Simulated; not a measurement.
# C₂H₄AlBS: a spread of methods and bases, part 2 of 2

Gaussian basis; the settings change from run to run. The steps go on from the part before.

## Step 5: wB97M-V/6-31G*

Contents of in.yaml:

```yaml
crystal:
  periodic: [false, false, false]
  atoms:
    - {symbol: C, position_ang: [-0.747570, -1.138251, -1.037550]}
    - {symbol: Al, position_ang: [0.379866, 0.189702, -0.208350]}
    - {symbol: B, position_ang: [0.340112, 1.184556, 1.836404]}
    - {symbol: C, position_ang: [1.272378, 1.477779, 0.913090]}
    - {symbol: S, position_ang: [2.150358, 1.423684, -0.606128]}
    - {symbol: H, position_ang: [-1.539984, -1.468687, -0.364997]}
    - {symbol: H, position_ang: [-0.148910, -2.004344, -1.329453]}
    - {symbol: H, position_ang: [-1.202432, -0.726103, -1.941504]}
    - {symbol: H, position_ang: [-0.415419, 1.015162, 2.721487]}
basis:
  gaussian: {orbitals: "6-31G*"}
hamiltonian: {xc: {name: wB97M-V}}
output: {forces: true}
```

On the command line:

```sh
$ dft run in.yaml --threads 2 --pin off --events-out ev --progress --plain --max-ram 4352MiB
```

The program printed:

```text
Functional definition: wB97M-V
  name "wB97M-V"
  cite "Mardirossian & Head-Gordon, J. Chem. Phys. 144, 214110 (2016) doi:10.1063/1.4952647"
  cite "Becke, J. Chem. Phys. 107, 8554 (1997) doi:10.1063/1.475007"
  cite "Vydrov & Van Voorhis, J. Chem. Phys. 133, 244103 (2010) doi:10.1063/1.3521275"
  # Of w^i u^j: cxij and so on, Table III.
  parameter omega = 0.3/bohr
  parameter cx = 0.15
  parameter cx01 = 1.007
  parameter cx10 = 0.259
  parameter css00 = 0.443
  parameter css04 = -1.437
  parameter css10 = -4.535
  parameter css20 = -3.390
  parameter css43 = 4.278
  parameter cos00 = 1.000
  parameter cos10 = 1.358
  parameter cos20 = 2.924
  parameter cos21 = -8.812
  parameter cos60 = -1.390
  parameter cos61 = 9.142
  parameter b = 6.0
  parameter c = 0.01
  gx(w, u) = 1 - cx + cx01*u + cx10*w
  gss(w, u) = css00 + css04*u^4 + css10*w + css20*w^2 + css43*w^4*u^3
  gos(w, u) = cos00 + cos10*w + (cos20 + cos21*u)*w^2 + (cos60 + cos61*u)*w^6
  exchange = spin_sum(e_x_unif_sr(omega)*gx(b97_w, b97_u_x)) + cx*exact_x_sr(omega) + exact_x_lr(omega)
  correlation = spin_sum(e_c_pw_mod_same_spin*gss(b97_w, b97_u_same))
      + integral(e_c_pw_mod_opposite_spin*gos(b97_w_opposite, b97_u_opposite)) + vv10(b, c)
887 factors; integrals over basis functions are off by at most 5.2e-4 eV
249 factors; integrals over basis functions are off by at most 3.9e-6 eV
mean field evaluation 1: about -20239.0442 eV, gradient 4.0e1 eV
mean field evaluation 2: about -20239.9944 eV, gradient 3.6e1 eV
mean field evaluation 4: about -20243.2476 eV, gradient 1.9e0 eV
mean field evaluation 8: about -20243.3964 eV, gradient 1.8e-1 eV
mean field evaluation 16: about -20243.3966 eV, gradient 4.4e-4 eV
mean field -20243.39664944 eV, -743.9311053997 hartree, gradient 2.1e-5 eV, S^2 0.000000; 0 other end points of the search recorded, 0 dependent functions left out
the calculation of the forces begins
reference -20243.39669488 eV, -743.9311070698 hartree; 25, 25 occupied and 66, 66 virtual orbitals, 887 factors
Total energy: -20243.39669488 eV, -743.9311070698 hartree
Atom 0 at    -0.747570    -1.138251    -1.037550 Å, force     0.024407     0.018214    -0.003726 eV/Å
Atom 1 at     0.379866     0.189702    -0.208350 Å, force    -0.074567    -0.030776     0.060268 eV/Å
Atom 2 at     0.340112     1.184556     1.836404 Å, force     0.041519     0.038240     0.008250 eV/Å
Atom 3 at     1.272378     1.477779     0.913090 Å, force    -0.354373     0.006765     0.593174 eV/Å
Atom 4 at     2.150358     1.423684    -0.606128 Å, force     0.471094     0.082467    -0.600449 eV/Å
Atom 5 at    -1.539984    -1.468687    -0.364997 Å, force    -0.068211    -0.040553     0.032905 eV/Å
Atom 6 at    -0.148910    -2.004344    -1.329453 Å, force     0.018085    -0.074859    -0.027143 eV/Å
Atom 7 at    -1.202432    -0.726103    -1.941504 Å, force    -0.047846     0.005539    -0.065915 eV/Å
Atom 8 at    -0.415419     1.015162     2.721487 Å, force    -0.010108    -0.005037     0.002635 eV/Å
Dipole moment:    -0.598207    -0.629243    -0.287249 e Å
```

It took 16 s on 2 threads of AMD EPYC 7R43, shared host.

Largest force 0.768 eV/Å, dipole 4.39 D.

## Step 6: wB97M-V/def2-SVP

in.yaml: that of step 5 with these lines changed.

```diff
@@ -13,4 +13,3 @@
 basis:
-  gaussian: {orbitals: "6-31G*"}
+  gaussian: {orbitals: def2-SVP}
 hamiltonian: {xc: {name: wB97M-V}}
-output: {forces: true}
```

The command is unchanged.

The program printed:

```text
Functional definition: wB97M-V
  name "wB97M-V"
  cite "Mardirossian & Head-Gordon, J. Chem. Phys. 144, 214110 (2016) doi:10.1063/1.4952647"
  cite "Becke, J. Chem. Phys. 107, 8554 (1997) doi:10.1063/1.475007"
  cite "Vydrov & Van Voorhis, J. Chem. Phys. 133, 244103 (2010) doi:10.1063/1.3521275"
  # Of w^i u^j: cxij and so on, Table III.
  parameter omega = 0.3/bohr
  parameter cx = 0.15
  parameter cx01 = 1.007
  parameter cx10 = 0.259
  parameter css00 = 0.443
  parameter css04 = -1.437
  parameter css10 = -4.535
  parameter css20 = -3.390
  parameter css43 = 4.278
  parameter cos00 = 1.000
  parameter cos10 = 1.358
  parameter cos20 = 2.924
  parameter cos21 = -8.812
  parameter cos60 = -1.390
  parameter cos61 = 9.142
  parameter b = 6.0
  parameter c = 0.01
  gx(w, u) = 1 - cx + cx01*u + cx10*w
  gss(w, u) = css00 + css04*u^4 + css10*w + css20*w^2 + css43*w^4*u^3
  gos(w, u) = cos00 + cos10*w + (cos20 + cos21*u)*w^2 + (cos60 + cos61*u)*w^6
  exchange = spin_sum(e_x_unif_sr(omega)*gx(b97_w, b97_u_x)) + cx*exact_x_sr(omega) + exact_x_lr(omega)
  correlation = spin_sum(e_c_pw_mod_same_spin*gss(b97_w, b97_u_same))
      + integral(e_c_pw_mod_opposite_spin*gos(b97_w_opposite, b97_u_opposite)) + vv10(b, c)
1114 factors; their error is unknown
303 factors; integrals over basis functions are off by at most 1.1e-5 eV
mean field evaluation 1: about -20231.8907 eV, gradient 4.2e1 eV
mean field evaluation 2: about -20233.2472 eV, gradient 3.6e1 eV
mean field evaluation 4: about -20236.6594 eV, gradient 2.0e0 eV
mean field evaluation 8: about -20236.6755 eV, gradient 4.2e-2 eV
mean field evaluation 16: about -20236.7439 eV, gradient 1.2e-4 eV
mean field -20236.74394286 eV, -743.6866229425 hartree, gradient 2.9e-5 eV, S^2 0.000000; 0 other end points of the search recorded, 0 dependent functions left out
reference -20236.74398739 eV, -743.6866245789 hartree; 25, 25 occupied and 73, 73 virtual orbitals, 1114 factors
Total energy: -20236.74398739 eV, -743.6866245789 hartree
```

It took 11 s on 2 threads of AMD EPYC 7R43, shared host.

## Step 7: B2PLYP/def2-TZVPD

Set apart from the defaults: charge +1, multiplicity 2, relativity set to none, high accuracy.

in.yaml: that of step 6 with these lines changed.

```diff
@@ -13,3 +13,6 @@
 basis:
-  gaussian: {orbitals: def2-SVP}
-hamiltonian: {xc: {name: wB97M-V}}
+  gaussian: {orbitals: def2-TZVPD}
+total_charge: 1
+magnetization: {spin_polarized: true, initial_magnetization: 1}
+hamiltonian: {xc: {name: B2PLYP}, pseudopotentials: {relativity: none}}
+accuracy: high
```

Same command.

The program printed:

```text
Functional definition: B2PLYP
  name "B2PLYP"
  cite "Grimme, J. Chem. Phys. 124, 034108 (2006) doi:10.1063/1.2148954"
  cite "Becke, Phys. Rev. A 38, 3098 (1988) doi:10.1103/PhysRevA.38.3098"
  cite "Lee, Yang & Parr, Phys. Rev. B 37, 785 (1988) doi:10.1103/PhysRevB.37.785"
  parameter a = 0.53
  parameter c = 0.27
  exchange = (1 - a)*b88_x + a*exact_x
  correlation = (1 - c)*lyp_c + c*(mp2_os + mp2_ss)
3808 factors; integrals over basis functions are off by at most 3.7e-9 eV
mean field evaluation 1: about -20213.9821 eV, gradient 5.0e1 eV
mean field evaluation 2: about -20214.1559 eV, gradient 5.0e1 eV
mean field evaluation 4: about -20225.1697 eV, gradient 9.3e0 eV
mean field evaluation 8: about -20225.6072 eV, gradient 6.2e-1 eV
mean field evaluation 16: about -20225.6108 eV, gradient 4.0e-3 eV
mean field evaluation 32: about -20225.6108 eV, gradient 1.2e-6 eV
mean field -20225.61082287 eV, -743.2774883291 hartree, gradient 7.1e-8 eV, S^2 0.764905; 2 other end points of the search recorded, 0 dependent functions left out
13 core orbitals not correlated: weight in the atoms' cores, before any rotation towards them, 1.000 or more for the frozen orbitals, at most 0.000 for the correlated occupied ones
reference -20225.61085357 eV, -743.2774894572 hartree; 12, 11 occupied and 211, 212 virtual orbitals, 3808 factors
second order -21.25516898 eV of doubles, -0.00000000 eV of singles
Total energy: -20231.34974919 eV, -743.4883899814 hartree
```

It took 94 s on 2 threads of AMD EPYC 7R43, shared host; peak memory 1.8 GiB.

⟨S²⟩ 0.765.

## Step 8: B2PLYP/6-31G*

Set apart from the defaults: atoms shaken by 0.08 Å.

Contents of in.yaml:

```yaml
crystal:
  periodic: [false, false, false]
  atoms:
    - {symbol: C, position_ang: [-0.712879, -1.137271, -0.931150]}
    - {symbol: Al, position_ang: [0.516985, 0.220910, -0.416959]}
    - {symbol: B, position_ang: [0.513222, 1.200841, 1.794592]}
    - {symbol: C, position_ang: [1.370008, 1.574719, 0.913044]}
    - {symbol: S, position_ang: [2.227849, 1.362939, -0.711622]}
    - {symbol: H, position_ang: [-1.573637, -1.411196, -0.463341]}
    - {symbol: H, position_ang: [-0.201840, -1.922344, -1.318576]}
    - {symbol: H, position_ang: [-1.326743, -0.842542, -1.989866]}
    - {symbol: H, position_ang: [-0.487951, 0.986364, 2.733378]}
basis:
  gaussian: {orbitals: "6-31G*"}
hamiltonian: {xc: {name: B2PLYP}}
```

The command is unchanged.

The program printed:

```text
Functional definition: B2PLYP
  name "B2PLYP"
  cite "Grimme, J. Chem. Phys. 124, 034108 (2006) doi:10.1063/1.2148954"
  cite "Becke, Phys. Rev. A 38, 3098 (1988) doi:10.1103/PhysRevA.38.3098"
  cite "Lee, Yang & Parr, Phys. Rev. B 37, 785 (1988) doi:10.1103/PhysRevB.37.785"
  parameter a = 0.53
  parameter c = 0.27
  exchange = (1 - a)*b88_x + a*exact_x
  correlation = (1 - c)*lyp_c + c*(mp2_os + mp2_ss)
887 factors; integrals over basis functions are off by at most 7.6e-4 eV
mean field evaluation 1: about -20223.0181 eV, gradient 4.6e1 eV
mean field evaluation 2: about -20223.0747 eV, gradient 4.6e1 eV
mean field evaluation 4: about -20228.3124 eV, gradient 9.9e0 eV
mean field evaluation 8: about -20228.5690 eV, gradient 5.4e-1 eV
mean field evaluation 16: about -20228.5700 eV, gradient 4.5e-4 eV
mean field -20228.57001354 eV, -743.3862365802 hartree, gradient 7.4e-6 eV, S^2 0.000000; 0 other end points of the search recorded, 0 dependent functions left out
13 core orbitals not correlated: weight in the atoms' cores, before any rotation towards them, 1.000 or more for the frozen orbitals, at most 0.000 for the correlated occupied ones
reference -20228.57017772 eV, -743.3862426138 hartree; 12, 12 occupied and 66, 66 virtual orbitals, 887 factors
second order -17.74748064 eV of doubles, -0.00000000 eV of singles
Total energy: -20233.36199749 eV, -743.5623387424 hartree
```

Wall time 5.5 s (2 threads of AMD EPYC 7R43, shared host).

## Step 9: r2SCAN/x2c-TZVPPall

Set apart from the defaults: charge +1, multiplicity 2, a point charge of 2.00 e beside it.

Contents of in.yaml:

```yaml
crystal:
  periodic: [false, false, false]
  atoms:
    - {symbol: C, position_ang: [-0.747570, -1.138251, -1.037550]}
    - {symbol: Al, position_ang: [0.379866, 0.189702, -0.208350]}
    - {symbol: B, position_ang: [0.340112, 1.184556, 1.836404]}
    - {symbol: C, position_ang: [1.272378, 1.477779, 0.913090]}
    - {symbol: S, position_ang: [2.150358, 1.423684, -0.606128]}
    - {symbol: H, position_ang: [-1.539984, -1.468687, -0.364997]}
    - {symbol: H, position_ang: [-0.148910, -2.004344, -1.329453]}
    - {symbol: H, position_ang: [-1.202432, -0.726103, -1.941504]}
    - {symbol: H, position_ang: [-0.415419, 1.015162, 2.721487]}
basis:
  gaussian: {orbitals: x2c-TZVPPall, point_charges: [{charge: 2.00, position_ang: [6.626, 0.212, 0.403]}]}
total_charge: 1
magnetization: {spin_polarized: true, initial_magnetization: 1}
hamiltonian: {xc: {name: r2SCAN}}
output: {forces: true}
```

Launched as before.

The program printed:

```text
Functional definition: r2SCAN
  name "r2SCAN"
  cite "Furness, Kaplan, Ning, Perdew & Sun, J. Phys. Chem. Lett. 11, 8208 (2020) doi:10.1021/acs.jpclett.0c02405"
  cite "Furness, Kaplan, Ning, Perdew & Sun, J. Phys. Chem. Lett. 11, 9248 (2020) doi:10.1021/acs.jpclett.0c03077"
  parent r2scan
  parameter k0 = 0.174
  parameter k1 = 0.065
  parameter a1 = 4.9479
  exchange = r2scan_x(k0 = k0, k1 = k1, a1 = a1)
  correlation = r2scan_c
1325 factors; their error is unknown
mean field evaluation 1: about -20251.9801 eV, gradient 7.1e1 eV
mean field evaluation 2: about -20200.2835 eV, gradient 1.0e2 eV
mean field evaluation 4: about -20273.4946 eV, gradient 2.0e1 eV
mean field evaluation 8: about -20275.8618 eV, gradient 4.1e-1 eV
mean field evaluation 16: about -20275.8412 eV, gradient 2.4e-3 eV
mean field -20275.84123775 eV, -745.1234220284 hartree, gradient 3.4e-5 eV, S^2 0.757354; 1 other end points of the search recorded, 0 dependent functions left out
the calculation of the forces begins
reference -20275.84125428 eV, -745.1234226361 hartree; 25, 24 occupied and 208, 209 virtual orbitals, 1325 factors
Total energy: -20275.84125428 eV, -745.1234226361 hartree
Relativity: scalar
Atom 0 at    -0.747570    -1.138251    -1.037550 Å, force     0.152677     0.033412     0.091398 eV/Å
Atom 1 at     0.379866     0.189702    -0.208350 Å, force    -1.804362    -1.693543    -1.483567 eV/Å
Atom 2 at     0.340112     1.184556     1.836404 Å, force    -1.097094     0.251448     1.932439 eV/Å
Atom 3 at     1.272378     1.477779     0.913090 Å, force     2.621281     0.763538    -2.309309 eV/Å
Atom 4 at     2.150358     1.423684    -0.606128 Å, force    -0.474405     0.552018     1.741924 eV/Å
Atom 5 at    -1.539984    -1.468687    -0.364997 Å, force     0.013818     0.046015     0.074468 eV/Å
Atom 6 at    -0.148910    -2.004344    -1.329453 Å, force     0.030759    -0.009117     0.019612 eV/Å
Atom 7 at    -1.202432    -0.726103    -1.941504 Å, force     0.024039     0.118446    -0.006635 eV/Å
Atom 8 at    -0.415419     1.015162     2.721487 Å, force     0.010958    -0.064404    -0.100563 eV/Å
Dipole moment:    -0.974545    -0.318535     0.175888 e Å
```

Wall time 28 s (2 threads of AMD EPYC 7R43, shared host).

Largest force 3.576 eV/Å, ⟨S²⟩ 0.757.

## Step 10: The runs in one table

```tsv
level	charge	multiplicity	geometry	functions	energy (eV)	time
revPBE/aug-pcseg-2	0	1	relaxed	330	-20244.705	12 s
wB97X-V/def2-SVP	0	1	scaled, point charge	98	-20235.478	12 s
r2SCANh/def2-mTZVP	-1	2	relaxed	113	-20244.148	44 s
wB97M-V/6-31G*	0	1	relaxed	91	-20243.397	16 s
wB97M-V/def2-SVP	0	1	relaxed	98	-20236.744	11 s
B2PLYP/def2-TZVPD	1	2	relaxed	236	-20231.350	94 s
B2PLYP/6-31G*	0	1	shaken	91	-20233.362	5.5 s
r2SCAN/x2c-TZVPPall	1	2	relaxed, point charge	233	-20275.841	28 s
```

## Step 11: What came out

The summary covers parts 1 to 2.

| quantity | value |
| --- | --- |
| runs | 8 |
| quickest | B2PLYP/6-31G*, 5.5 s |
| slowest | B2PLYP/def2-TZVPD, 94 s |
| spread of total energies, same state and geometry | 8.0 eV |
| dipole, same state and geometry | 4.06 to 4.39 D |

In words: Run time spans a factor of 17, from B2PLYP/6-31G* to B2PLYP/def2-TZVPD. The jobs differ in tasks and options as well as level. At the PBE0-D4/def2-TZVP geometry and in the same state, runs without warnings or point charges leave forces up to 0.77 eV/Å (wB97M-V/6-31G*).
